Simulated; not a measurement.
# Nb2GaP3: what a guessed cell relaxes into, part 3 of 3

Where does this trial cell of Nb2GaP3 go when cell and atoms are let free?

DFT PBE, scalar-relativistic, plane waves, PAW. The steps go on from the part before.

### Step 6. Final relaxation

The end of the coarse run is made exact in the group found at a tolerance of 0.06 Å and reduced to its primitive cell.

input.yaml reads:

```yaml
crystal:
  lattice:
    - [4.1780138897, 0.0, 0.0]
    - [-2.0890069448, 3.6182661658, 0.0]
    - [0.0, 0.0, 6.2815540278]
  atoms:
    - { symbol: Nb, position: [0.3333333333, 0.6666666667, 0.2832878258] }
    - { symbol: Nb, position: [0.3333333333, 0.6666666667, 0.7167121742] }
    - { symbol: Ga, position: [0.6666666667, 0.3333333333, 0.0] }
    - { symbol: P, position: [0.6666666667, 0.3333333333, 0.5] }
    - { symbol: P, position: [0.0, 0.0, 0.0] }
    - { symbol: P, position: [0.0, 0.0, 0.5] }
basis:
  ecutwfc: 420
kpoints:
  mp_grid: { grid: [12, 12, 6] }
hamiltonian:
  xc: pbe
scf:
  occupations: { method: gaussian, width: 0.1 }
output:
  forces: true
  stress: true
  eigenvalues: true
relax:
  adjacent_minimum: "off"
  f_tol: 0.01
  max_steps: 80
  cell: { stress_tol: 0.05 }
```

Started as:

```sh
$ dft run input.yaml --threads 1 --pin off --max-ram 2560MiB --backend cpu --events-out ev --progress --plain --runs-dir out
```

Log:

```text
Warning: RAYON_NUM_THREADS=1 ignored (pool sized by the plan → 1); use --threads N
Engine: dft, aarch64-unknown-linux-gnu
Pseudopotentials: kind: paw
Pseudopotential: Nb, paw, valence charge 13, recommended cutoff 420 eV (normal), Nb.paw
Pseudopotential: Ga, paw, valence charge 13, recommended cutoff 420 eV (normal), Ga.paw
Pseudopotential: P, paw, valence charge 5, recommended cutoff 420 eV (normal), P.paw
Functional definition: PBE
  parameter kappa = 0.804
  parameter beta = 0.06672455060314922
  exchange = pbe_x(kappa = kappa, mu = beta*pi^2/3)
  correlation = pbe_c(beta = beta)
Crystal: 6 atoms, lattice volume = 94.959 Å³
Basis set: ecut = 420 eV, 1851 PW (Γ), exchange–correlation on 60×60×90 points (8 copies of the dense FFT grid, shifted against one another)
Bands: 33, of which v1, the nominal top of the filled ones, is band 27 counted from 1 (26 counted from 0)
Symmetry: 12 space group operations
Space group: P-6m2 (ITA 187), of the structure as read, at distance tolerance 4.6e-5 Å
k-points: 76 of 864 (time reversal used)
Non-local potential: Nb, projectors of the file, l = 0: 3, l = 1: 2, l = 2: 2, l = 3: 1
Non-local potential: Ga, projectors of the file, l = 0: 2, l = 1: 2, l = 2: 3, l = 3: 1
Non-local potential: P, projectors of the file, l = 0: 2, l = 1: 2, l = 2: 2
PAW form: soft (Blöchl's): semilocal exchange-correlation on the pseudo side does not see the compensation charge
PAW one-centre angular grid: Nb, 590 points (default); XC on 64 Gauss nodes
PAW one-centre angular grid: Ga, 590 points (default); XC on 64 Gauss nodes
PAW one-centre angular grid: P, 110 points (default); XC on 64 Gauss nodes
Initial density: superposition of atomic densities (neutral atoms: chi_scale 0, normalization atom), corrected by the library's trained network
Initial wavefunctions: pseudopotential atomic-orbital guess
Functional: x = pbe(κ = 0.804, μ = 0.2195149727645171), c = pbe(β = 0.06672455060314922)
SCF iter   1: F=—  HF=-15154.007869 eV  |F-HF|=—  |Δ(HF+E_count)|=         —  Δρ=8.31e-3  dr2=5.41e-2  ethr=1.77e-3  ⟨swp⟩=6.2  Hψ=11385  notcnv=0
preconditioner: auto → Kerker (q_TF=auto, 2.483 Å⁻¹)  [metal: Δε(μ)=0.007 eV  Ē_g=9.193 eV  σ=0.100 eV  W_gap=0.04  n_scr=22 (ndim 8)  ℏωp=23.5 eV  f_vac=0.000  D(μ)=2.98/eV (n_scr^D=22)]
SCF iter   2: F=—  HF=-15154.001962 eV  |F-HF|=—  |Δ(HF+E_count)|=   5.91e-3  Δρ=4.85e-3  dr2=2.03e-2  ethr=1.00e-4  ⟨swp⟩=1.0  Hψ=3119  notcnv=0
SCF iter   3: F=—  HF=-15153.999007 eV  |F-HF|=—  |Δ(HF+E_count)|=   2.96e-3  Δρ=6.70e-4  dr2=6.01e-4  ethr=3.76e-5  ⟨swp⟩=2.0  Hψ=3237  notcnv=0
SCF iter   4: F=—  HF=-15153.998781 eV  |F-HF|=—  |Δ(HF+E_count)|=   2.25e-4  Δρ=3.57e-4  dr2=1.56e-4  ethr=1.11e-6  ⟨swp⟩=2.0  Hψ=3893  notcnv=0
SCF iter   5: F=—  HF=-15153.998748 eV  |F-HF|=—  |Δ(HF+E_count)|=   3.32e-5  Δρ=1.29e-4  dr2=2.74e-5  ethr=2.89e-7  ⟨swp⟩=2.0  Hψ=3813  notcnv=0
SCF iter   6: F=—  HF=-15153.998745 eV  |F-HF|=—  |Δ(HF+E_count)|=   3.12e-6  Δρ=3.60e-5  dr2=2.28e-6  ethr=5.08e-8  ⟨swp⟩=2.0  Hψ=3908  notcnv=0
SCF iter   7: F=-15153.998745 eV  HF=-15153.998745 eV  |F-HF|=2.65e-8  |Δ(HF+E_count)|=   2.60e-7  Δρ=6.27e-6  dr2=5.27e-8  ethr=1.85e-10  ⟨swp⟩=6.8  Hψ=11548  notcnv=0
SCF 1 converged in 7 iterations: F = -15153.998745 eV  dr2 = 5.27e-8
relax step   1: F+E_penalty+E_count = -15153.99874470 eV  Δ(F+E_penalty+E_count) = +0.000e0 eV  max|allowed force component| = 1.497e-1 eV/Å  Δτ_max = 0.0000 Å  P = +0.323 GPa  Ω = 94.959 Å³  (7 SCF iters, dr2 threshold 1.00e-7 eV, accepted)
Crystal: 6 atoms, lattice volume = 95.431 Å³
Initial density: handed on by an earlier stage of this run
Initial wavefunctions: those handed on with the density
iter 1 solved again at ethr=1.63e-5 eV; its pass at ethr=3.10e-3 eV (dr2=8.79e-3 eV) is discarded
SCF iter   1: F=—  HF=-15154.000840 eV  |F-HF|=—  |Δ(HF+E_count)|=         —  Δρ=2.39e-3  dr2=8.81e-3  ethr=1.63e-5  ⟨swp⟩=2.0  Hψ=10481  notcnv=0
preconditioner: auto → Kerker (q_TF=auto, 2.481 Å⁻¹)  [metal: Δε(μ)=0.003 eV  Ē_g=9.188 eV  σ=0.100 eV  W_gap=0.02  n_scr=22 (ndim 8)  ℏωp=23.4 eV  f_vac=0.000  D(μ)=3.31/eV (n_scr^D=22)]
SCF iter   2: F=—  HF=-15154.000159 eV  |F-HF|=—  |Δ(HF+E_count)|=   6.81e-4  Δρ=1.38e-3  dr2=3.64e-3  ethr=1.63e-5  ⟨swp⟩=1.0  Hψ=2508  notcnv=0
SCF iter   3: F=—  HF=-15153.999649 eV  |F-HF|=—  |Δ(HF+E_count)|=   5.10e-4  Δρ=2.33e-4  dr2=6.27e-5  ethr=6.74e-6  ⟨swp⟩=2.0  Hψ=2965  notcnv=0
SCF iter   4: F=—  HF=-15153.999647 eV  |F-HF|=—  |Δ(HF+E_count)|=   1.81e-6  Δρ=1.12e-4  dr2=8.60e-6  ethr=1.16e-7  ⟨swp⟩=2.0  Hψ=3970  notcnv=0
SCF iter   5: F=—  HF=-15153.999636 eV  |F-HF|=—  |Δ(HF+E_count)|=   1.13e-5  Δρ=3.29e-5  dr2=1.35e-6  ethr=1.59e-8  ⟨swp⟩=2.0  Hψ=3937  notcnv=0
SCF iter   6: F=-15153.999636 eV  HF=-15153.999636 eV  |F-HF|=2.00e-8  |Δ(HF+E_count)|=   8.22e-8  Δρ=7.01e-6  dr2=3.65e-8  ethr=1.11e-9  ⟨swp⟩=5.6  Hψ=9646  notcnv=0
SCF 2 converged in 6 iterations: F = -15153.999636 eV  dr2 = 3.65e-8
relax step   2: F+E_penalty+E_count = -15153.99963580 eV  Δ(F+E_penalty+E_count) = -8.911e-4 eV  max|allowed force component| = 1.524e-1 eV/Å  Δτ_max = 0.0212 Å  P = +0.350 GPa  Ω = 95.431 Å³  energy of the carried Pulay correction = -1.070e-4 eV  (6 SCF iters, dr2 threshold 6.00e-7 eV, accepted)
Crystal: 6 atoms, lattice volume = 95.751 Å³
iter 1 solved again at ethr=1.80e-6 eV; its pass at ethr=3.10e-3 eV (dr2=9.75e-4 eV) is discarded
SCF iter   1: F=—  HF=-15154.001362 eV  |F-HF|=—  |Δ(HF+E_count)|=         —  Δρ=7.95e-4  dr2=1.07e-3  ethr=1.80e-6  ⟨swp⟩=2.4  Hψ=12267  notcnv=0
preconditioner: auto → Kerker (q_TF=auto, 2.480 Å⁻¹)  [metal: Δε(μ)=0.019 eV  Ē_g=9.188 eV  σ=0.100 eV  W_gap=0.11  n_scr=22 (ndim 8)  ℏωp=23.4 eV  f_vac=0.000  D(μ)=3.13/eV (n_scr^D=22)]
SCF iter   2: F=—  HF=-15154.001253 eV  |F-HF|=—  |Δ(HF+E_count)|=   1.09e-4  Δρ=4.46e-4  dr2=3.64e-4  ethr=1.80e-6  ⟨swp⟩=1.4  Hψ=2555  notcnv=0
SCF iter   3: F=—  HF=-15154.001188 eV  |F-HF|=—  |Δ(HF+E_count)|=   6.53e-5  Δρ=9.92e-5  dr2=2.31e-5  ethr=6.74e-7  ⟨swp⟩=2.8  Hψ=3862  notcnv=0
SCF iter   4: F=—  HF=-15154.001181 eV  |F-HF|=—  |Δ(HF+E_count)|=   6.47e-6  Δρ=3.83e-5  dr2=2.34e-6  ethr=4.27e-8  ⟨swp⟩=2.0  Hψ=3956  notcnv=0
iter 5 did not close the SCF: its close was put off for the readings that it lacked (scf_convergence_deferred on its scf_iter line)
SCF iter   5: F=-15154.001180 eV  HF=-15154.001180 eV  |F-HF|=3.11e-8  |Δ(HF+E_count)|=   9.33e-7  Δρ=2.09e-5  dr2=2.11e-7  ethr=4.33e-9  ⟨swp⟩=2.0  Hψ=3963  notcnv=0
SCF iter   6: F=-15154.001180 eV  HF=-15154.001180 eV  |F-HF|=2.08e-8  |Δ(HF+E_count)|=   1.96e-8  Δρ=3.47e-6  dr2=2.51e-8  ethr=3.91e-10  ⟨swp⟩=2.5  Hψ=9505  notcnv=0
SCF 3 converged in 6 iterations: F = -15154.001180 eV  dr2 = 2.51e-8
relax step   3: F+E_penalty+E_count = -15154.00118022 eV  Δ(F+E_penalty+E_count) = -1.544e-3 eV  max|allowed force component| = 1.706e-2 eV/Å  Δτ_max = 0.0048 Å  P = -0.217 GPa  Ω = 95.751 Å³  energy of the carried Pulay correction = -1.795e-4 eV  (6 SCF iters, dr2 threshold 6.00e-7 eV, accepted)
[... 12 lines left out ...]
relax step   4: F+E_penalty+E_count = -15154.00131194 eV  Δ(F+E_penalty+E_count) = -1.317e-4 eV  max|allowed force component| = 6.515e-3 eV/Å  Δτ_max = 0.0006 Å  P = -0.037 GPa  Ω = 95.599 Å³  energy of the carried Pulay correction = -1.450e-4 eV  (6 SCF iters, dr2 threshold 1.58e-7 eV, accepted)
[... 11 lines left out ...]
relax step   5: F+E_penalty+E_count = -15154.00134491 eV  Δ(F+E_penalty+E_count) = -3.297e-5 eV  max|allowed force component| = 4.940e-3 eV/Å  Δτ_max = 0.0014 Å  P = -0.027 GPa  Ω = 95.629 Å³  energy of the carried Pulay correction = -1.519e-4 eV  (6 SCF iters, dr2 threshold 9.58e-9 eV, accepted)
[... 12 lines left out ...]
relax step   6: F+E_penalty+E_count = -15154.00141409 eV  Δ(F+E_penalty+E_count) = -6.918e-5 eV  max|allowed force component| = 4.448e-3 eV/Å  Δτ_max = 0.0084 Å  P = +0.006 GPa  Ω = 95.835 Å³  energy of the carried Pulay correction = -1.984e-4 eV  (8 SCF iters, accepted)
Initial wavefunctions: pseudopotential atomic-orbital guess (no wavefunctions were taken with the density)
iter 1 solved again at ethr=3.94e-7 eV; its pass at ethr=3.10e-3 eV (dr2=2.13e-4 eV) is discarded
SCF iter   1: F=—  HF=-15154.001550 eV  |F-HF|=—  |Δ(HF+E_count)|=         —  Δρ=1.53e-4  dr2=4.87e-7  ethr=3.94e-7  ⟨swp⟩=3.0  Hψ=17252  notcnv=0
preconditioner: auto → Kerker (q_TF=auto, 2.480 Å⁻¹)  [metal: Δε(μ)=0.004 eV  Ē_g=9.190 eV  σ=0.100 eV  W_gap=0.02  n_scr=22 (ndim 8)  ℏωp=23.4 eV  f_vac=0.000  D(μ)=3.11/eV (n_scr^D=22)]
SCF iter   2: F=—  HF=-15154.001611 eV  |F-HF|=—  |Δ(HF+E_count)|=   6.04e-5  Δρ=7.77e-5  dr2=1.39e-7  ethr=9.03e-10  ⟨swp⟩=2.0  Hψ=3776  notcnv=0
SCF iter   3: F=—  HF=-15154.001631 eV  |F-HF|=—  |Δ(HF+E_count)|=   2.03e-5  Δρ=5.11e-6  dr2=2.65e-9  ethr=2.58e-10  ⟨swp⟩=2.0  Hψ=3320  notcnv=0
SCF iter   4: F=—  HF=-15154.001631 eV  |F-HF|=—  |Δ(HF+E_count)|=   6.36e-8  Δρ=9.38e-7  dr2=2.92e-10  ethr=4.92e-12  ⟨swp⟩=2.0  Hψ=3972  notcnv=0
iter 5 did not close the SCF: its close was put off for the readings that it lacked (scf_convergence_deferred on its scf_iter line)
SCF iter   5: F=-15154.001631 eV  HF=-15154.001631 eV  |F-HF|=9.09e-12  |Δ(HF+E_count)|=   1.41e-9  Δρ=1.33e-7  dr2=9.63e-12  ethr=1.00e-12  ⟨swp⟩=2.0  Hψ=3403  notcnv=0
SCF iter   6: F=-15154.001631 eV  HF=-15154.001631 eV  |F-HF|=7.28e-12  |Δ(HF+E_count)|=  1.27e-11  Δρ=4.19e-8  dr2=9.83e-13  ethr=1.00e-12  ⟨swp⟩=3.3  Hψ=8462  notcnv=0
SCF 7 converged in 6 iterations: F = -15154.001631 eV  dr2 = 9.83e-13
relax step   7: F+E_penalty+E_count = -15154.00163118 eV  Δ(F+E_penalty+E_count) = -2.171e-4 eV  max|allowed force component| = 4.427e-3 eV/Å  Δτ_max = 0.0000 Å  P = +0.009 GPa  Ω = 95.835 Å³  stress off target by 3.14e-2 GPa  SCF on the basis re-selected at this cell (its energy is not comparable with the rows above)  (6 SCF iters)
basis re-selected at this cell: Δ(F+E_penalty+E_count) = -2.171e-4 eV, ΔP = +0.002 GPa vs the last step (what re-selecting the basis moved, of the pressure what is left beyond the Pulay correction that the steps carried, after the strain that the cell walked since its last selection, with what the two solves' SCF thresholds leave and, on support functions, any second-order correction that the steps lacked; it is no measure of the basis error at this ecutwfc). This SCF's stress stands 3.14e-2 GPa from its target on what of the cell is left free (relax.cell.stress_tol is 5.00e-2 GPa) and its largest allowed force component is 4.43e-3 eV/Å (relax.f_tol is 1.00e-2 eV/Å): within both
SCF converged after 6 iterations
Free energy (F): -15154.001631 eV
Harris-Foulkes:  -15154.001631 eV  (|F-HF|=7.28e-12)
Internal energy: -15153.986070 eV  (E = F + TS)
E sigma→0 (E₀):  -15153.993850 eV
Entropy (-TS):   -0.015561 eV (-2.594 meV/atom)
Fermi energy:    14.260242 eV
--- Per-component energies (eV) ---
  E_band       = -127.680877
  E_kinetic    = 1118.807990
  E_local      = -3666.759561  (includes V_loc(G=0)·N_el)
  E_nonlocal   = 765.859136
  E_hartree    = 1484.183814
  E_xc         = -606.847298
  E_vxc        = -669.400696  (∫ρ·V_xc dr)
  E_paw        = -9841.494076  (= ΣΔE_a)
  E_vpaw       = -644.555275  (= ΣTr[D̂ρ^β])
  E_aug_tail   = -0.000090  (compensation charges beyond the density's cutoff)
  E_ewald      = -4407.735987
  E_smearing   = -0.015561  (= −TS)
  E_closure    = 0.000000  (closes the sum)
  Σ components = -15154.001631   (vs F -15154.001631, Δ=0.00e0)
--- Forces (eV/Å), atoms counted from 1 ---
  atom   1  Nb    -0.00000000    -0.00000000    -0.00442689
  atom   2  Nb    -0.00000000    -0.00000000     0.00442689
  atom   3  Ga     0.00000000     0.00000000    -0.00000000
  atom   4  P      0.00000000     0.00000000    -0.00000000
  atom   5  P     -0.00000000    -0.00000000     0.00000000
  atom   6  P     -0.00000000    -0.00000000     0.00000000
  max |Σ_I F_I| component: 3.19e-16 eV/Å
--- Stress (GPa, compression-positive) ---
       -0.002802       0.000000       0.000000
        0.000000      -0.002802       0.000000
        0.000000       0.000000       0.031415
  P = ⅓ Tr σ = 0.0086 GPa (0.086 kbar)
--- Band table (eV; the first three rows and the last of 76) ---
  k-point 0: bands = ["-41.1660", "-41.0639", "-17.5850", "-17.2876", "-17.2876", "-17.1806", "-17.1806", "-16.7803", "-0.9193", "-0.9015", "-0.9015", "-0.8130", "-0.8130", "-0.4212", "2.2478", "6.7686", "7.9635", "7.9947", "7.9947", "10.5024", "10.5024", "11.4824", "11.4824", "11.7038", "12.5196", "12.9926", "13.0357", "13.0357", "14.5048", "14.6602", "14.6602", "15.5821", "15.5821"]
  k-point 1: bands = ["-41.1654", "-41.0646", "-17.5742", "-17.2865", "-17.2865", "-17.1817", "-17.1817", "-16.7926", "-0.9189", "-0.9015", "-0.9015", "-0.8131", "-0.8131", "-0.3755", "2.1036", "7.0915", "7.9815", "8.0251", "8.0251", "10.5521", "10.5521", "11.2111", "11.2111", "11.5993", "11.9878", "13.2440", "13.3915", "13.3915", "14.2497", "14.2497", "14.5973", "16.1584", "16.1584"]
  k-point 2: bands = ["-41.1642", "-41.0658", "-17.5516", "-17.2841", "-17.2841", "-17.1841", "-17.1841", "-16.8182", "-0.9180", "-0.9013", "-0.9013", "-0.8133", "-0.8133", "-0.2730", "1.8269", "7.8484", "8.0620", "8.0910", "8.0910", "10.6485", "10.6485", "10.7173", "10.8410", "10.8410", "11.8280", "13.1634", "13.4607", "13.4607", "14.4237", "14.4237", "15.2939", "16.4447", "16.4447"]
  k-point 75: bands = ["-41.1617", "-41.0649", "-17.5283", "-17.3154", "-17.3151", "-17.2101", "-17.2099", "-16.8256", "-0.9516", "-0.8644", "-0.8288", "-0.8227", "-0.8175", "2.1326", "2.1882", "3.2328", "5.9482", "6.9039", "8.4198", "10.2985", "10.7851", "10.8068", "10.9909", "13.2961", "13.3090", "14.0991", "14.2567", "15.1899", "15.5126", "15.5319", "15.6625", "15.9828", "16.6035"]
--- Relaxed structure (6 steps of the walk, 6 accepted, 1 SCFs on fresh bases) ---
  F+E_penalty+E_count = -15154.00163118 eV   max|allowed force component| = 4.427e-3 eV/Å   (the final SCF, on the basis selected at the relaxed cell)
  cell:  # Å, volume = 95.8351 Å³
    - [4.17773833606085, -2.8865699134780436e-11, 0.0]
    - [-2.0888691680054268, 3.61802752940726, 0.0]
    - [0.0, 0.0, 6.340326729177183]
  atoms:
    - { symbol: Nb, position: [0.33333333333333337, 0.6666666666666665, 0.28737320795888815] }
    - { symbol: Nb, position: [0.33333333333333337, 0.6666666666666665, 0.7126267920411119] }
    - { symbol: Ga, position: [0.6666666666666667, 0.33333333333333326, -2.3013459571462687e-20] }
    - { symbol: P, position: [0.6666666666666667, 0.33333333333333326, 0.5] }
    - { symbol: P, position: [2.7375796332417388e-33, -1.5376984421507702e-34, -2.3013459571462687e-20] }
    - { symbol: P, position: [-2.7672952520150735e-33, -1.3602706949968012e-33, 0.5] }
```

It took 3.2 min on 1 thread of Arm Neoverse V1, shared host; peak memory 0.47 GiB.

The steps of the relaxation:

| step | energy from step 1 (eV/cell) | largest force component (eV/Å) | pressure (GPa) | volume (Å³) |
| --- | --- | --- | --- | --- |
| 1 | 0.0000 | 0.1497 | 0.32 | 94.96 |
| 2 | -0.0009 | 0.1524 | 0.35 | 95.43 |
| 3 | -0.0024 | 0.0171 | -0.22 | 95.75 |
| 4 | -0.0026 | 0.0065 | -0.04 | 95.60 |
| 5 | -0.0026 | 0.0049 | -0.03 | 95.63 |
| 6 | -0.0027 | 0.0044 | 0.01 | 95.84 |
| 7 | -0.0029 | 0.0044 | 0.01 | 95.84 |

Step 1 is the start. Step 7 repeats the geometry before it on a plane-wave basis chosen anew for that cell, so its energy need not be comparable with the rows above.

|  | before | after | change |
| --- | --- | --- | --- |
| a (Å) | 4.178 | 4.178 | 0.0 % |
| b (Å) | 4.178 | 4.178 | 0.0 % |
| c (Å) | 6.282 | 6.340 | +0.9 % |
| volume (Å³/atom) | 15.83 | 15.97 | +0.9 % |
| shortest distance (Å) | 2.412 | 2.412 | 0.0 % |
| space group (0.01 Å) | P-6m2 | P-6m2 | same |

The run keeps the 12 symmetry operations of the start, so it could not have lowered the symmetry.

### Step 7. Outcome

What follows sums up all 3 parts. Changes of volume or cell count from the first structure of part 1.

```
                              quantity                                                                       value
symmetry at the end (tolerance 0.05 Å)                                                 space group P-6m2 (No. 187)
                     conventional cell  a = 4.178 Å, b = 4.178 Å, c = 6.340 Å, α = 90.00°, β = 90.00°, γ = 120.00°
                                volume                                                               15.97 Å³/atom
     energy over the elements, black P                                                               +0.10 eV/atom
                       gap on the mesh                                                                none (metal)
```

**Reading.** The space group P-6m2 (No. 187) is kept, and the volume per atom shrinks by 21.9 % from the first guess. With a positive formation energy it can't be a ground state. No finished test with a distortion of lower symmetry is shown, so the end may be a saddle point. Other magnetic orders were not searched.
